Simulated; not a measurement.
# C: response to strain, part 2 of 2

Aim: deform C (equal xx and yy strain of -1 %) and compute stress, forces and field gradients with LAPW, PAW and all-electron datasets made for the crystal.

DFT PBE; a database cell (COD). «Crystal datasets» are all-electron PAW datasets made for this crystal.

## (4) PAW with frozen cores

input.yaml reads:

```yaml
crystal:
  lattice:
    - [1.2176994656, 0.7030391142, 11.15]
    - [-1.2176994656, 0.7030391142, 11.15]
    - [0.0, -1.4060782285, 11.15]
  atoms:
    - { symbol: C, position: [0.05, 0.05, 0.05] }
    - { symbol: C, position: [0.95, 0.95, 0.95] }
    - { symbol: C, position: [0.283, 0.283, 0.283] }
    - { symbol: C, position: [0.717, 0.717, 0.717] }
kpoints:
  mp_grid: { grid: [15, 15, 15] }
scf:
  occupations: { method: fermi_dirac, width: 0.08 }
hamiltonian:
  xc: pbe
  pseudopotentials: { kind: paw }
output:
  forces: true
  stress: true
  eigenvalues: true
  efg: { contact_densities: true }
  write_density: true
  write_potential: true
  elf: true
  volumetric_format: npy
```

On the command line:

```
dft run input.yaml --threads 1 --pin off --max-ram 4096MiB --backend cpu --events-out ev --progress --plain --runs-dir out
```

Standard output:

```text
basis.fft_grid_basis auto: the FFT boxes are laid along the combinations [[1, -1, 0], [0, 1, 0], [0, -1, 1]] of the cell's own vectors, 2.435, 11.238 and 2.435 Å long. The dense box has 18×80×18 points. Along the cell's own vectors, as sized, it would have 80×80×80, 19.75 times as many. Of the 12 symmetry operations that the crystal satisfies within crystal.symmetry.tolerance (time reversal apart; of a slab, those that keep its plane) the dense box along the cell's own vectors carries 12, and the one as laid loses 8 of those. basis.fft_grid_basis: typed keeps the cell's own vectors: state it where this run's energies or levels are differenced outside the engine with another run's, or held beside a run that keeps those vectors. Those combinations have planes normal to reciprocal vector 3, as the cell's own vectors have. Each planar average written beside output.write_density, output.write_potential has a row for each plane of the box: 18. The volumetric files lie along those combinations, not along the cell's own vectors: a cube or XSF file states them, and fields.json those of NumPy files.
Engine: dft
Pseudopotentials: kind: paw
Pseudopotential: C, paw, valence charge 4, recommended cutoff 420 eV (normal)
Functional definition: PBE
  parameter kappa = 0.804
  parameter beta = 0.06672455060314922
  exchange = pbe_x(kappa = kappa, mu = beta*pi^2/3)
  correlation = pbe_c(beta = beta)
Crystal: 4 atoms, lattice volume = 57.272 Å³
Basis set: ecut = 420 eV, 1081 PW (Γ), FFT grids on a1−a2, a2, −a2+a3, exchange–correlation on 36×160×36 points (8 copies of the dense FFT grid, shifted against one another)
Bands: 12, of which v1, the nominal top of the filled ones, is band 8 counted from 1 (7 counted from 0)
Symmetry: 12 space group operations
Space group: R-3m (ITA 166), of the structure as read, at distance tolerance 3.9e-5 Å
k-points: 344 of 3375
Non-local potential: C, projectors of the file, l = 0: 2, l = 1: 2, l = 2: 1
PAW form: soft (Blöchl's): semilocal exchange-correlation on the pseudo side does not see the compensation charge
PAW one-centre angular grid: C, 110 points (default); XC on 64 Gauss nodes
Initial density: superposition of atomic densities (neutral atoms: chi_scale 0, normalization atom), corrected by the library's trained network
Initial wavefunctions: pseudopotential atomic-orbital guess
Functional: x = pbe(κ = 0.804, μ = 0.2195149727645171), c = pbe(β = 0.06672455060314922)
SCF iter   1: F=—  HF=-1003.695493 eV  |F-HF|=—  |Δ(HF+E_count)|=         —  Δρ=2.45e-3  dr2=4.68e-3  ethr=1.77e-3  ⟨swp⟩=5.7  Hψ=25745  notcnv=0
preconditioner: auto → LDOS  [metal: Δε(μ)=0.351 eV  Ē_g=15.483 eV  σ=0.080 eV  W_gap=0.49  n_scr=6 (ndim 8)  ℏωp=19.6 eV  f_vac=0.398  D(μ)=0.12/eV (n_scr^D=2)  β→1.0]
SCF iter   2: F=—  HF=-1003.697301 eV  |F-HF|=—  |Δ(HF+E_count)|=   1.81e-3  Δρ=1.42e-3  dr2=4.48e-3  ethr=2.93e-5  ⟨swp⟩=2.1  Hψ=10596  notcnv=0
SCF iter   3: F=—  HF=-1003.695998 eV  |F-HF|=—  |Δ(HF+E_count)|=   1.30e-3  Δρ=4.66e-4  dr2=4.65e-4  ethr=2.80e-5  ⟨swp⟩=2.2  Hψ=6934  notcnv=0
SCF iter   4: F=—  HF=-1003.695920 eV  |F-HF|=—  |Δ(HF+E_count)|=   7.76e-5  Δρ=1.14e-4  dr2=8.65e-6  ethr=2.90e-6  ⟨swp⟩=2.1  Hψ=6072  notcnv=0
SCF iter   5: F=—  HF=-1003.695980 eV  |F-HF|=—  |Δ(HF+E_count)|=   5.98e-5  Δρ=2.58e-5  dr2=3.09e-7  ethr=5.40e-8  ⟨swp⟩=2.4  Hψ=7481  notcnv=0
SCF iter   6: F=-1003.695980 eV  HF=-1003.695980 eV  |F-HF|=7.60e-9  |Δ(HF+E_count)|=   2.97e-7  Δρ=5.40e-6  dr2=1.92e-8  ethr=6.25e-10  ⟨swp⟩=12.4  Hψ=33205  notcnv=0
SCF 1 converged in 6 iterations: F = -1003.695980 eV  dr2 = 1.92e-8
WARN: The output density's exchange-correlation potential varies sharply where the density is thin. Do not read a vacuum level from v_tot or v_xc, or from such a field of the output density. On a cell that repeats whose density bears no net charge and no dipole along the vacuum's axis use v_es (v_loc + v_h of the components); under efield.dipole_correction with no amplitude use v_es + v_field, which holds any external_charges[].barrier, or the levels of the report's work_function block, which leave it out; under a non-zero efield.amplitude the vacuum is tilted and has no level; on a cell that repeats and bears such a dipole with no correction it is tilted too, and efield.dipole_correction with no amplitude gives each side of its ramp a level where efield: is served; in a cell that repeats whose density bears a net charge (total_charge, or a fill off its count) it is curved and has none; of a slab under crystal.periodic whose density bears no net charge use v_es, which has a level on each side, short of where the two are joined; of another it falls or rises all the way out and has none; of a slab beside external_charges read slab_vacuum_level instead, which it has where they leave it neutral. The grid or the basis barely resolves most such structure, and the values can differ between equally converged runs; as a rule a tighter scf.convergence.dr2_threshold does not remove it. Where the density itself ripples (under the LDA too) a higher basis.ecutwfc lessens it. The files hold the spikes' plane waves up to the density's cutoff. Files: v_tot_of_output_density and the like, and their columns of v_z.tsv (output.write_potential); v_xc_of_output_density and the like, and their columns of v_comp_z.tsv (output.write_potential_components). Measured: with its Gaussian average of σ = 0.25 Å subtracted twice, the exchange-correlation potential is over 0.1 eV at 2498 of the grid points where the equally averaged density (valence and model cores) is under 1e-3 e/Å³, and 0.984 eV at the most among them, at an averaged density of 1.9e-5 e/Å³. The input density's (outcome.potential() and, of a run that writes arrays, v_tot and v_xc) is over 0.1 eV, so measured, at 2234 points of its own thin density, 1.02 eV at the most. See output.write_potential in the manual, Limitations
SCF converged after 6 iterations
Free energy (F): -1003.695980 eV
Harris-Foulkes:  -1003.695980 eV  (|F-HF|=7.60e-9)
Internal energy: -1003.693794 eV  (E = F + TS)
E sigma→0 (E₀):  -1003.694887 eV
Entropy (-TS):   -0.002186 eV (-0.546 meV/atom)
Fermi energy:    2.717129 eV
--- Per-component energies (eV) ---
  E_band       = -104.952847
  E_kinetic    = 367.938110
  E_local      = -2378.062938  (includes V_loc(G=0)·N_el)
  E_nonlocal   = 110.303102
  E_hartree    = 1030.893255
  E_xc         = -193.135026
  E_vxc        = -239.184324  (∫ρ·V_xc dr)
  E_paw        = -397.806224  (= ΣΔE_a)
  E_vpaw       = -27.739227  (= ΣTr[D̂ρ^β])
  E_aug_tail   = 0.000033  (compensation charges beyond the density's cutoff)
  E_ewald      = 456.175892
  E_smearing   = -0.002186  (= −TS)
  E_closure    = -0.000000  (closes the sum)
  Σ components = -1003.695980   (vs F -1003.695980, Δ=0.00e0)
--- Forces (eV/Å), atoms counted from 1 ---
  atom   1  C     -0.00000000    -0.00000000     0.22901876
  atom   2  C      0.00000000     0.00000000    -0.22901876
  atom   3  C      0.00000000    -0.00000000     0.12151548
  atom   4  C      0.00000000     0.00000000    -0.12151548
  max |Σ_I F_I| component: 2.78e-17 eV/Å
--- Stress (GPa, compression-positive) ---
        9.883362       0.000000       0.000000
        0.000000       9.883362       0.000000
        0.000000       0.000000       0.996146
  P = ⅓ Tr σ = 6.9210 GPa (69.210 kbar)
--- PAW observables at the nuclei: V_zz in 10²¹ V/m², potentials from the cell's mean, atoms counted from 1 ---
  atom   1  C  V_zz =    +2.537628   η = 0.0000   by run symmetry: allowed
            electrostatic potential = -408.632358 V   contact ρ = 867.165578 e/Å³
  atom   2  C  V_zz =    +2.537628   η = 0.0000   by run symmetry: allowed
            electrostatic potential = -408.632358 V   contact ρ = 867.165578 e/Å³
  atom   3  C  V_zz =    +2.454614   η = 0.0000   by run symmetry: allowed
            electrostatic potential = -408.649778 V   contact ρ = 867.140298 e/Å³
  atom   4  C  V_zz =    +2.454614   η = 0.0000   by run symmetry: allowed
            electrostatic potential = -408.649778 V   contact ρ = 867.140298 e/Å³
--- Band table (eV; the first three rows and the last of 344) ---
  k-point 0: bands = ["-17.1670", "-17.0193", "-5.6159", "-4.6555", "-0.2989", "-0.2989", "-0.2903", "-0.2903", "5.7040", "7.5638", "8.8305", "11.2976"]
  k-point 1: bands = ["-17.0592", "-16.9125", "-5.4848", "-4.5283", "-0.7320", "-0.7185", "-0.5319", "-0.5200", "5.8505", "7.6991", "8.9679", "11.3480"]
  k-point 2: bands = ["-16.7367", "-16.5929", "-5.0933", "-4.1487", "-1.8839", "-1.8596", "-1.1199", "-1.1031", "6.2900", "8.1043", "9.3789", "11.3677"]
  k-point 343: bands = ["-17.0592", "-16.9125", "-5.4844", "-4.5287", "-0.7320", "-0.7184", "-0.5319", "-0.5202", "6.1809", "6.8000", "10.4046", "11.3151"]
```

It took 13 s on 1 thread of Intel Xeon Platinum 8488C (Sapphire Rapids), shared host; peak memory 0.52 GiB.

Read from it: pressure 6.92 GPa; no gap; largest force 0.229 eV/Å; Vzz C1 2.54 (η = 0.00), C3 2.45 (η = 0.00) (10²¹ V/m²).

The fields are shown in the conventional cell of this run's space group, carried over from its grid by interpolation.

Density in a lattice plane of the grid's cell (edges 2.44 and 33.45 Å, at 0.000 of the third edge), which holds C.

Values in e/Å³, 12 rows by 6 columns:
```
0.16 0.14 0.11 0.10 0.11 0.14
0.00 0.00 0.00 0.00 0.00 0.00
0.16 0.14 0.10 0.09 0.10 0.14
0.03 0.03 0.03 0.03 0.03 0.03
0.04 0.06 0.11 0.14 0.11 0.06
0.00 0.00 0.00 0.00 0.00 0.00
0.04 0.06 0.11 0.14 0.11 0.06
0.03 0.03 0.03 0.03 0.03 0.03
0.16 0.14 0.10 0.09 0.10 0.14
0.00 0.00 0.00 0.00 0.00 0.00
0.16 0.14 0.11 0.10 0.11 0.14
0.04 0.04 0.03 0.03 0.03 0.04
```
Columns run along the first of these edges and rows up along the second, over one cell in 6 and 12 even steps from the bottom left corner. Atoms in the plane (fractional): C at (0.00, 0.05), C at (0.00, 0.95), C at (0.00, 0.28), C at (0.00, 0.72).

ELF in the same plane.

Ten even steps from '0' (0.00) to '9' (0.85):
```
069696
110001
000000
000000
653235
687578
002420
017971
000000
000000
000000
017971
002420
687578
653235
000000
000000
110001
069696
000000
```
Columns run along the first of these edges and rows up along the second, over one cell in 6 and 20 even steps from the bottom left corner. Atoms in the plane (fractional): C at (0.00, 0.05), C at (0.00, 0.95), C at (0.00, 0.28), C at (0.00, 0.72).

Both are smooth fields of the valence electrons: close to the nuclei they are not physical.

Maxima of ELF outside the ion cores: 0.93 on the C–C line, 0.7 Å from C.

## (5) All-electron PAW on datasets made for the crystal

input.yaml: that of step 4 with these lines changed.

```diff
@@ -16,3 +16,3 @@
   xc: pbe
-  pseudopotentials: { kind: paw }
+  pseudopotentials: { kind: all_electron, datasets: crystal }
 output:
@@ -22,5 +22 @@
   efg: { contact_densities: true }
-  write_density: true
-  write_potential: true
-  elf: true
-  volumetric_format: npy
```

On the command line:

```
dft run input.yaml --threads 1 --pin off --max-ram 4096MiB --backend cpu --events-out ev --progress --plain --runs-dir out
```

Standard output (excerpt; [...] marks lines left out):

```text
[...]
band count auto-derived: 15 (N_el = 16.0; filled up to band 8; 12 by the electrons, moments and atoms)
[...]
[... 1 set-up line as earlier in the session ...]
Pseudopotential: C, paw, valence charge 4, recommended cutoff 620 eV (normal), Koelling and Harmon's equation, gaussian nucleus
[... 1 set-up line as earlier in the session ...]
[...]
Crystal: 4 atoms, lattice volume = 57.272 Å³
Basis set: ecut = 620 eV, 1971 PW (Γ), FFT grids on a1−a3, a2−a3, a3, exchange–correlation on 40×40×192 points (8 copies of the dense FFT grid, shifted against one another)
Bands: 15, of which v1, the nominal top of the filled ones, is band 8 counted from 1 (7 counted from 0)
[... 2 set-up lines as earlier in the session ...]
k-points: 344 of 3375
[...]
        0.000000       0.000000       1.000565
  P = ⅓ Tr σ = 6.8735 GPa (68.735 kbar)
--- PAW observables at the nuclei: V_zz in 10²¹ V/m², potentials from the cell's mean, atoms counted from 1 ---
  atom   1  C  V_zz =    +2.775599   η = 0.0000   by run symmetry: allowed
            electrostatic potential = -408.601634 V   contact ρ = 867.295766 e/Å³
  atom   2  C  V_zz =    +2.775599   η = 0.0000   by run symmetry: allowed
            electrostatic potential = -408.601634 V   contact ρ = 867.295766 e/Å³
  atom   3  C  V_zz =    +2.691306   η = 0.0000   by run symmetry: allowed
            electrostatic potential = -408.618027 V   contact ρ = 867.270091 e/Å³
  atom   4  C  V_zz =    +2.691306   η = 0.0000   by run symmetry: allowed
            electrostatic potential = -408.618027 V   contact ρ = 867.270091 e/Å³
--- Band table (eV; the first three rows and the last of 344) ---
  k-point 0: bands = ["-17.0393", "-16.8918", "-5.4863", "-4.5255", "-0.1806", "-0.1806", "-0.1719", "-0.1719", "5.8284", "7.6905", "8.9543", "11.4080", "11.4080"]
[...]
```

It took 71 s on 1 thread of Intel Xeon Platinum 8488C (Sapphire Rapids), shared host; peak memory 2 GiB.

This run gives: pressure 6.87 GPa; no gap; largest force 0.230 eV/Å; Vzz C1 2.78 (η = 0.00), C3 2.69 (η = 0.00) (10²¹ V/m²).

## (6) Stress and forces compared

Stress (GPa, compression positive):

```tsv
method	xx	yy	zz	yz	xz	xy
LAPW	9.81	9.81	1.00	0.00	0.00	0.00
PAW	9.88	9.88	1.00	0.00	0.00	0.00
crystal datasets	9.81	9.81	1.00	0.00	0.00	0.00
```

Forces (eV/Å):

```tsv
atom	LAPW x	LAPW y	LAPW z	PAW x	PAW y	PAW z	crystal datasets x	crystal datasets y	crystal datasets z
C1	0.000	0.000	0.229	0.000	0.000	0.229	0.000	0.000	0.230
C2	0.000	0.000	-0.229	0.000	0.000	-0.229	0.000	0.000	-0.230
C3	0.000	0.000	0.122	0.000	0.000	0.122	0.000	0.000	0.122
C4	0.000	0.000	-0.122	0.000	0.000	-0.122	0.000	0.000	-0.122
```

| method | pressure (GPa) | largest force (eV/Å) | Vzz C1 (10²¹ V/m²) | Vzz C3 (10²¹ V/m²) | SCF cycles, all passes |
| --- | --- | --- | --- | --- | --- |
| LAPW | 6.87 | 0.229 | – | – | 7 |
| PAW | 6.92 | 0.229 | 2.54 | 2.45 | 6 |
| crystal datasets | 6.87 | 0.230 | 2.78 | 2.69 | 9 |

## (7) Results

What follows sums up all 2 parts.

| quantity | value |
| --- | --- |
| pressure | LAPW 6.87, PAW 6.92, crystal datasets 6.87 GPa |
| largest shear or deviatoric stress (LAPW) | 5.88 GPa |

The largest part of the stress beyond the pressure is 5.88 GPa in size, in the zz component; the atoms are carried along and not relaxed. No run of the undeformed cell stands beside it, so the pressure holds what the given cell had before the change. PAW: stress within 0.07 GPa of LAPW, forces within 1 meV/Å. Crystal datasets: stress within 0.01 GPa of LAPW, forces within 1 meV/Å.
